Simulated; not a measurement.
**NaAu2: single points about a listed cell**

A set of self-consistent runs on NaAu2 under moves of single atoms, distortions along a subgroup's directions, swapped elements, to map its energy surface near the listed cell.

Computed with an electronic-structure code (DFT PBE, scalar-relativistic, plane waves, PAW, unless a step's input says otherwise).

### 1 Starting point

The structure is cubic, space group Fd-3m (No. 227). Conventional cell: a = 7.790 Å, b = 7.790 Å, c = 7.790 Å, α = 90.00°, β = 90.00°, γ = 90.00°. Na (site symmetry -43m) has 12 Au at 3.23 Å and 4 Na at 3.37 Å as nearest neighbours. Around Au (site symmetry -3m) lie 6 Au at 2.75 Å.

Structure file:

```cif
data_structure
_symmetry_space_group_name_H-M 'P 1'
_symmetry_Int_Tables_number 1
_cell_length_a 5.5084
_cell_length_b 5.5084
_cell_length_c 5.5084
_cell_angle_alpha 60.000
_cell_angle_beta 60.000
_cell_angle_gamma 60.000
_cell_volume 118.18
loop_
_atom_site_label
_atom_site_type_symbol
_atom_site_fract_x
_atom_site_fract_y
_atom_site_fract_z
_atom_site_occupancy
Na1 Na 0.50000 0.50000 0.50000 1
Na2 Na 0.75000 0.75000 0.75000 1
Au1 Au 0.12500 0.12500 0.12500 1
Au2 Au 0.62500 0.12500 0.12500 1
Au3 Au 0.12500 0.12500 0.62500 1
Au4 Au 0.12500 0.62500 0.12500 1
```

The structure comes from the Crystallography Open Database.

### 2 A distortion of lower symmetry

What differs from the listed cell: strain xx, yy, zz, yz, xz, xy = +1.3, -4.7, +1.3, +0.0, +1.9, +0.0 %; atoms moved by 0.06 Å root mean square, at most 0.07 Å.

File input.yaml:

```yaml
crystal:
  lattice:
    - [0.0754851, 3.71220765, 3.94590765]
    - [4.01851045, 0.0028823, 4.01851045]
    - [3.94590765, 3.71220765, 0.0754851]
  atoms:
    - { symbol: Na, position: [0.5090828932, 0.5022125188, 0.5044407862] }
    - { symbol: Na, position: [0.7455592138, 0.7477874812, 0.7409171068] }
    - { symbol: Au, position: [0.1152566371, 0.125, 0.1347433629] }
    - { symbol: Au, position: [0.6210608479, 0.1180798713, 0.1258962477] }
    - { symbol: Au, position: [0.1241037523, 0.1319201287, 0.6289391521] }
    - { symbol: Au, position: [0.1349366558, 0.625, 0.1150633442] }
basis:
  ecutwfc: 420
kpoints:
  mp_grid: { grid: [8, 8, 8] }
hamiltonian:
  xc: pbe
scf:
  occupations: { method: gaussian, width: 0.1 }
output:
  forces: true
  stress: true
  eigenvalues: true
```

Output, shortened:

```text
Warning: RAYON_NUM_THREADS=1 ignored (pool sized by the plan → 1); use --threads N
[...]
Pseudopotentials: kind: paw
Pseudopotential: Na, paw, valence charge 9, recommended cutoff 420 eV (normal), Na.paw
Pseudopotential: Au, paw, valence charge 19, recommended cutoff 420 eV (normal), Au.paw
Functional definition: PBE
[...]
Crystal: 6 atoms, lattice volume = 115.430 Å³
Basis set: ecut = 420 eV, 2233 PW (Γ), exchange–correlation on 80×80×80 points (8 copies of the dense FFT grid, shifted against one another)
Bands: 57, of which v1, the nominal top of the filled ones, is band 47 counted from 1 (46 counted from 0)
Symmetry: 2 space group operations
Space group: C2 (ITA 5), of the structure as read, at distance tolerance 4.9e-5 Å
k-points: 150 of 512 (time reversal used)
[...]
SCF iter   1: F=—  HF=-55572.076611 eV  |F-HF|=—  |Δ(HF+E_count)|=         —  Δρ=2.01e-3  dr2=2.84e-3  ethr=1.77e-3  ⟨swp⟩=5.9  Hψ=29772  notcnv=0  defer=193
[...]
SCF iter   6: F=-55572.079685 eV  HF=-55572.079685 eV  |F-HF|=3.54e-8  |Δ(HF+E_count)|=   3.61e-8  Δρ=5.37e-6  dr2=5.01e-8  ethr=1.06e-10  ⟨swp⟩=9.9  Hψ=36885  notcnv=0
[...]
SCF converged after 6 iterations
Free energy (F): -55572.079685 eV
[...]
E sigma→0 (E₀):  -55572.075392 eV
Entropy (-TS):   -0.008586 eV (-1.431 meV/atom)
Fermi energy:    13.531253 eV
[...]
--- Forces (eV/Å), atoms counted from 1 ---
  atom   1  Na    -0.07269087    -0.16181115    -0.08979816
  atom   2  Na     0.08979816     0.16181115     0.07269087
  atom   3  Au     0.01195344     0.00000000    -0.01195344
  atom   4  Au    -0.07162700     0.18608811     0.13752018
  atom   5  Au    -0.13752018    -0.18608811     0.07162700
  atom   6  Au     0.17972240     0.00000000    -0.17972240
[...]
--- Stress (GPa, compression-positive) ---
        6.698981      -0.078850      -1.731523
       -0.078850       9.645847      -0.078850
       -1.731523      -0.078850       6.698981
  P = ⅓ Tr σ = 7.6813 GPa (76.813 kbar)
--- Band table (eV; the first three rows and the last of 150) ---
[...]
```

It took 72 s on 1 thread of an Arm CPU, shared host; peak memory 0.82 GiB.

Sizes of the forces (eV/Å): Na1 0.20, Na2 0.20, Au3 0.02, Au4 0.24, Au5 0.24, Au6 0.25.

### 3 Substitution of an element: Na → Rb, probe on a coarse mesh

Against the listed cell: Rb takes all sites of Na, and lengths are scaled by 1.074 as a first guess of the size; strain xx, yy, zz, yz, xz, xy = +3.5, +3.5, +3.5, +0.0, +0.0, +0.0 %.

File input.yaml:

```yaml
crystal:
  lattice:
    - [0.0, 4.3286541468, 4.3286541468]
    - [4.3286541468, 0.0, 4.3286541468]
    - [4.3286541468, 4.3286541468, 0.0]
  atoms:
    - { symbol: Rb, position: [0.5, 0.5, 0.5] }
    - { symbol: Rb, position: [0.75, 0.75, 0.75] }
    - { symbol: Au, position: [0.125, 0.125, 0.125] }
    - { symbol: Au, position: [0.625, 0.125, 0.125] }
    - { symbol: Au, position: [0.125, 0.125, 0.625] }
    - { symbol: Au, position: [0.125, 0.625, 0.125] }
basis:
  ecutwfc: 420
kpoints:
  mp_grid: { grid: [4, 4, 4] }
hamiltonian:
  xc: pbe
scf:
  occupations: { method: gaussian, width: 0.1 }
output:
  forces: true
  stress: true
  eigenvalues: true
```

Output, shortened:

```text
Warning: RAYON_NUM_THREADS=1 ignored (pool sized by the plan → 1); use --threads N
[...]
[... 1 set-up line as earlier in the session ...]
Pseudopotential: Rb, paw, valence charge 9, recommended cutoff 420 eV (normal), Rb.paw
[... 2 set-up lines as earlier in the session ...]
[...]
Crystal: 6 atoms, lattice volume = 162.214 Å³
Basis set: ecut = 420 eV, 3143 PW (Γ), exchange–correlation on 90×90×90 points (8 copies of the dense FFT grid, shifted against one another)
Bands: 57, of which v1, the nominal top of the filled ones, is band 47 counted from 1 (46 counted from 0)
Symmetry: 48 space group operations
Space group: Fd-3m (ITA 227), of the structure as read, at distance tolerance 5.5e-5 Å
k-points: 8 of 64
[...]
SCF iter   1: F=—  HF=-59133.089349 eV  |F-HF|=—  |Δ(HF+E_count)|=         —  Δρ=2.62e-3  dr2=2.27e-2  ethr=1.77e-3  ⟨swp⟩=7.2  Hψ=1792  notcnv=0  defer=10
[...]
SCF iter   6: F=-59133.083347 eV  HF=-59133.083347 eV  |F-HF|=2.78e-8  |Δ(HF+E_count)|=   7.62e-7  Δρ=4.83e-6  dr2=3.64e-8  ethr=1.06e-10  ⟨swp⟩=8.2  Hψ=1914  notcnv=0
[...]
SCF converged after 6 iterations
Free energy (F): -59133.083347 eV
[...]
E sigma→0 (E₀):  -59133.070519 eV
Entropy (-TS):   -0.025658 eV (-4.276 meV/atom)
Fermi energy:    11.255270 eV
[...]
--- Forces (eV/Å), atoms counted from 1 ---
  atom   1  Rb     0.00000000    -0.00000000    -0.00000000
  atom   2  Rb     0.00000000     0.00000000     0.00000000
  atom   3  Au     0.00000000    -0.00000000     0.00000000
  atom   4  Au     0.00000000    -0.00000000    -0.00000000
  atom   5  Au     0.00000000    -0.00000000    -0.00000000
  atom   6  Au     0.00000000     0.00000000     0.00000000
[...]
--- Stress (GPa, compression-positive) ---
       -2.615773      -0.000000       0.000000
       -0.000000      -2.615773       0.000000
       -0.000000       0.000000      -2.615773
  P = ⅓ Tr σ = -2.6158 GPa (-26.158 kbar)
--- Band table (eV; the first three rows and the last of 8) ---
[...]
```

Run time: 3.5 s. Hardware: 1 thread of an Arm CPU, shared host; peak memory 0.42 GiB.

### 4 Substitution of an element: Na → Rb

Changes to input.yaml since step 3:

```diff
@@ -15,3 +15,3 @@
 kpoints:
-  mp_grid: { grid: [4, 4, 4] }
+  mp_grid: { grid: [8, 8, 8] }
 hamiltonian:
@@ -24 +24,2 @@
   eigenvalues: true
+  populations: true
```

Output, shortened:

```text
Warning: RAYON_NUM_THREADS=1 ignored (pool sized by the plan → 1); use --threads N
[...]
[... 4 set-up lines as earlier in the session ...]
[...]
Crystal: 6 atoms, lattice volume = 162.214 Å³
Basis set: ecut = 420 eV, 3143 PW (Γ), exchange–correlation on 90×90×90 points (8 copies of the dense FFT grid, shifted against one another)
Bands: 57, of which v1, the nominal top of the filled ones, is band 47 counted from 1 (46 counted from 0)
[... 2 set-up lines as earlier in the session ...]
k-points: 29 of 512
[...]
SCF iter   1: F=—  HF=-59133.081062 eV  |F-HF|=—  |Δ(HF+E_count)|=         —  Δρ=3.56e-3  dr2=4.09e-2  ethr=1.77e-3  ⟨swp⟩=7.1  Hψ=6499  notcnv=0  defer=23
[...]
Free energy (F): -59133.069765 eV
[...]
E sigma→0 (E₀):  -59133.065856 eV
Entropy (-TS):   -0.007819 eV (-1.303 meV/atom)
Fermi energy:    10.883651 eV
[...]
--- Forces (eV/Å), atoms counted from 1 ---
  atom   1  Rb     0.00000000     0.00000000     0.00000000
  atom   2  Rb     0.00000000     0.00000000     0.00000000
  atom   3  Au     0.00000000    -0.00000000    -0.00000000
  atom   4  Au     0.00000000    -0.00000000    -0.00000000
  atom   5  Au     0.00000000    -0.00000000     0.00000000
  atom   6  Au     0.00000000     0.00000000     0.00000000
[...]
--- Stress (GPa, compression-positive) ---
       -3.112724      -0.000000      -0.000000
        0.000000      -3.112724       0.000000
       -0.000000       0.000000      -3.112724
  P = ⅓ Tr σ = -3.1127 GPa (-31.127 kbar)
--- Band table (eV; the first three rows and the last of 29) ---
[...]
--- Löwdin populations: 6 sites ---
  site symbol       q [e]
     0     Rb      8.5608
     1     Rb      8.5608
     2     Au     19.0894
     3     Au     19.0894
     4     Au     19.0894
     5     Au     19.0894
  spilling = 0.005541 (of n_electrons = 94.000000)
```

It took 15 s on 1 thread of an Arm CPU, shared host; peak memory 0.5 GiB.

By site:

```
atom  Löwdin electrons
 Rb1              8.56
 Rb2              8.56
 Au3             19.09
 Au4             19.09
 Au5             19.09
 Au6             19.09
```

The Löwdin counts miss 0.52 of the 94 electrons, which the atomic orbitals do not span, so they are no charges.

### 5 One atom moved

Against the listed cell: atom 2 (Na) moved by 0.15 Å.

File input.yaml:

```yaml
crystal:
  lattice:
    - [0.0, 3.895, 3.895]
    - [3.895, 0.0, 3.895]
    - [3.895, 3.895, 0.0]
  atoms:
    - { symbol: Na, position: [0.5, 0.5, 0.5] }
    - { symbol: Na, position: [0.7198549422, 0.7709768935, 0.7477907574] }
    - { symbol: Au, position: [0.125, 0.125, 0.125] }
    - { symbol: Au, position: [0.625, 0.125, 0.125] }
    - { symbol: Au, position: [0.125, 0.125, 0.625] }
    - { symbol: Au, position: [0.125, 0.625, 0.125] }
basis:
  ecutwfc: 420
kpoints:
  mp_grid: { grid: [8, 8, 8] }
hamiltonian:
  xc: pbe
scf:
  occupations: { method: gaussian, width: 0.1 }
output:
  forces: true
  stress: true
  eigenvalues: true
```

Output:

```text
Warning: RAYON_NUM_THREADS=1 ignored (pool sized by the plan → 1); use --threads N
Engine: dft, aarch64-unknown-linux-gnu
[... 4 set-up lines as earlier in the session ...]
  parameter kappa = 0.804
  parameter beta = 0.06672455060314922
  exchange = pbe_x(kappa = kappa, mu = beta*pi^2/3)
  correlation = pbe_c(beta = beta)
Crystal: 6 atoms, lattice volume = 118.182 Å³
Basis set: ecut = 420 eV, 2277 PW (Γ), exchange–correlation on 80×80×80 points (8 copies of the dense FFT grid, shifted against one another)
Bands: 57, of which v1, the nominal top of the filled ones, is band 47 counted from 1 (46 counted from 0)
Symmetry: 1 space group operations
Space group: P1 (ITA 1), of the structure as read, at distance tolerance 4.9e-5 Å
k-points: 260 of 512 (time reversal used)
Non-local potential: Na, projectors of the file, l = 0: 3, l = 1: 2, l = 2: 1
Non-local potential: Au, projectors of the file, l = 0: 3, l = 1: 2, l = 2: 2, l = 3: 1
PAW form: soft (Blöchl's): semilocal exchange-correlation on the pseudo side does not see the compensation charge
PAW one-centre angular grid: Na, 110 points (default); XC on 64 Gauss nodes
PAW one-centre angular grid: Au, 590 points (default); XC on 64 Gauss nodes
Initial density: superposition of atomic densities (neutral atoms: chi_scale 0, normalization atom), corrected by the library's trained network
Initial wavefunctions: pseudopotential atomic-orbital guess
Functional: x = pbe(κ = 0.804, μ = 0.2195149727645171), c = pbe(β = 0.06672455060314922)
SCF iter   1: F=—  HF=-55572.257243 eV  |F-HF|=—  |Δ(HF+E_count)|=         —  Δρ=1.67e-3  dr2=2.03e-3  ethr=1.77e-3  ⟨swp⟩=6.1  Hψ=52265  notcnv=0  defer=372
preconditioner: auto → LDOS  [metal: Δε(μ)=0.006 eV  Ē_g=13.574 eV  σ=0.100 eV  W_gap=0.03  n_scr=26 (ndim 8)  ℏωp=26.0 eV  f_vac=0.037  D(μ)=1.86/eV (n_scr^D=14)  β→1.0]
SCF iter   2: F=—  HF=-55572.260649 eV  |F-HF|=—  |Δ(HF+E_count)|=   3.41e-3  Δρ=1.20e-3  dr2=1.57e-3  ethr=2.16e-6  ⟨swp⟩=2.2  Hψ=29643  notcnv=0  defer=476
SCF iter   3: F=—  HF=-55572.260147 eV  |F-HF|=—  |Δ(HF+E_count)|=   5.02e-4  Δρ=2.12e-4  dr2=4.39e-5  ethr=1.67e-6  ⟨swp⟩=2.0  Hψ=24646  notcnv=0  defer=476
SCF iter   4: F=—  HF=-55572.260207 eV  |F-HF|=—  |Δ(HF+E_count)|=   6.05e-5  Δρ=3.82e-5  dr2=1.53e-6  ethr=4.67e-8  ⟨swp⟩=2.0  Hψ=19746  notcnv=0  defer=476
SCF iter   5: F=—  HF=-55572.260209 eV  |F-HF|=—  |Δ(HF+E_count)|=   1.26e-6  Δρ=9.15e-6  dr2=1.69e-7  ethr=1.63e-9  ⟨swp⟩=2.0  Hψ=19737  notcnv=0  defer=476
```

It took 91 s on 1 thread of an Arm CPU, shared host.

Time ran out before the run ended; nothing from it is used below.

### 6 Strain and moves within a subgroup

Against the listed cell: strain xx, yy, zz, yz, xz, xy = -1.4, -4.4, -4.4, +0.0, +0.0, +0.0 %; atoms moved by 0.06 Å root mean square, at most 0.07 Å.

File input.yaml:

```yaml
crystal:
  lattice:
    - [0.0, 3.72319155, 3.72319155]
    - [3.84004155, 0.0, 3.72319155]
    - [3.84004155, 3.72319155, 0.0]
  atoms:
    - { symbol: Na, position: [0.4953020717, 0.5046979283, 0.5046979283] }
    - { symbol: Na, position: [0.7453020717, 0.7546979283, 0.7546979283] }
    - { symbol: Au, position: [0.1165641634, 0.1279945472, 0.1173075246] }
    - { symbol: Au, position: [0.6381337649, 0.1173075246, 0.1279945472] }
    - { symbol: Au, position: [0.1326924754, 0.1334358366, 0.6118662351] }
    - { symbol: Au, position: [0.1220054528, 0.6118662351, 0.1334358366] }
basis:
  ecutwfc: 420
kpoints:
  mp_grid: { grid: [8, 8, 8] }
hamiltonian:
  xc: pbe
scf:
  occupations: { method: gaussian, width: 0.1 }
output:
  forces: true
  stress: true
  eigenvalues: true
```

Output, shortened:

```text
Warning: RAYON_NUM_THREADS=1 ignored (pool sized by the plan → 1); use --threads N
[...]
[... 4 set-up lines as earlier in the session ...]
[...]
Crystal: 6 atoms, lattice volume = 106.463 Å³
Basis set: ecut = 420 eV, 2093 PW (Γ), exchange–correlation on 72×72×72 points (8 copies of the dense FFT grid, shifted against one another)
Bands: 57, of which v1, the nominal top of the filled ones, is band 47 counted from 1 (46 counted from 0)
Symmetry: 4 space group operations
Space group: I41 (ITA 80), of the structure as read, at distance tolerance 4.7e-5 Å
k-points: 78 of 512 (time reversal used)
[...]
SCF iter   1: F=—  HF=-55571.257175 eV  |F-HF|=—  |Δ(HF+E_count)|=         —  Δρ=2.25e-3  dr2=3.35e-3  ethr=1.77e-3  ⟨swp⟩=5.9  Hψ=15593  notcnv=0  defer=120
[...]
SCF iter   6: F=-55571.260302 eV  HF=-55571.260303 eV  |F-HF|=3.78e-8  |Δ(HF+E_count)|=   7.50e-8  Δρ=6.32e-6  dr2=6.94e-8  ethr=1.06e-10  ⟨swp⟩=10.3  Hψ=20281  notcnv=0
[...]
SCF converged after 6 iterations
Free energy (F): -55571.260302 eV
[...]
E sigma→0 (E₀):  -55571.255967 eV
Entropy (-TS):   -0.008671 eV (-1.445 meV/atom)
Fermi energy:    15.089730 eV
[...]
--- Forces (eV/Å), atoms counted from 1 ---
  atom   1  Na    -0.00376476    -0.00000000    -0.00000000
  atom   2  Na    -0.00376476     0.00000000     0.00000000
  atom   3  Au     0.00207801     1.40173491     0.96336769
  atom   4  Au     0.00207801    -1.40173491    -0.96336769
  atom   5  Au     0.00207801     0.96336769    -1.40173491
  atom   6  Au     0.00207801    -0.96336769     1.40173491
[...]
--- Stress (GPa, compression-positive) ---
       17.001096      -0.000000      -0.000000
       -0.000000      20.768833      -0.000000
       -0.000000       0.000000      20.768833
  P = ⅓ Tr σ = 19.5129 GPa (195.129 kbar)
--- Band table (eV; the first three rows and the last of 78) ---
[...]
```

Wall time 35 s (1 thread of an Arm CPU, shared host); peak memory 0.54 GiB.

Sizes of the forces (eV/Å): Na1 0.00, Na2 0.00, Au3 1.70, Au4 1.70, Au5 1.70, Au6 1.70.

### 7 Results

```
step                                 case  energy (meV/atom)  pressure (GPa)  largest force (eV/Å)  gap on the mesh (eV)
   2       a distortion of lower symmetry               +0.0             7.7                  0.25                  0.00
   4  substitution of an element: Na → Rb                n/a            -3.1                  0.00                  0.00
   5                       one atom moved            timeout                                                            
   6   strain and moves within a subgroup             +136.6            19.5                  1.70                  0.00
```

Energies are counted from step 2, with the smearing taken to zero. Other atoms or functionals have another zero of energy (n/a). A gap of 0.00 means a metal on the mesh.

In words: Among the distorted cells of the listed formula and level the largest force, 1.70 eV/Å, acts on Au3 in step 6. The distorted cells of the listed formula and level are metallic on the mesh. Spin-orbit coupling is left out, which matters for the bands of Au.
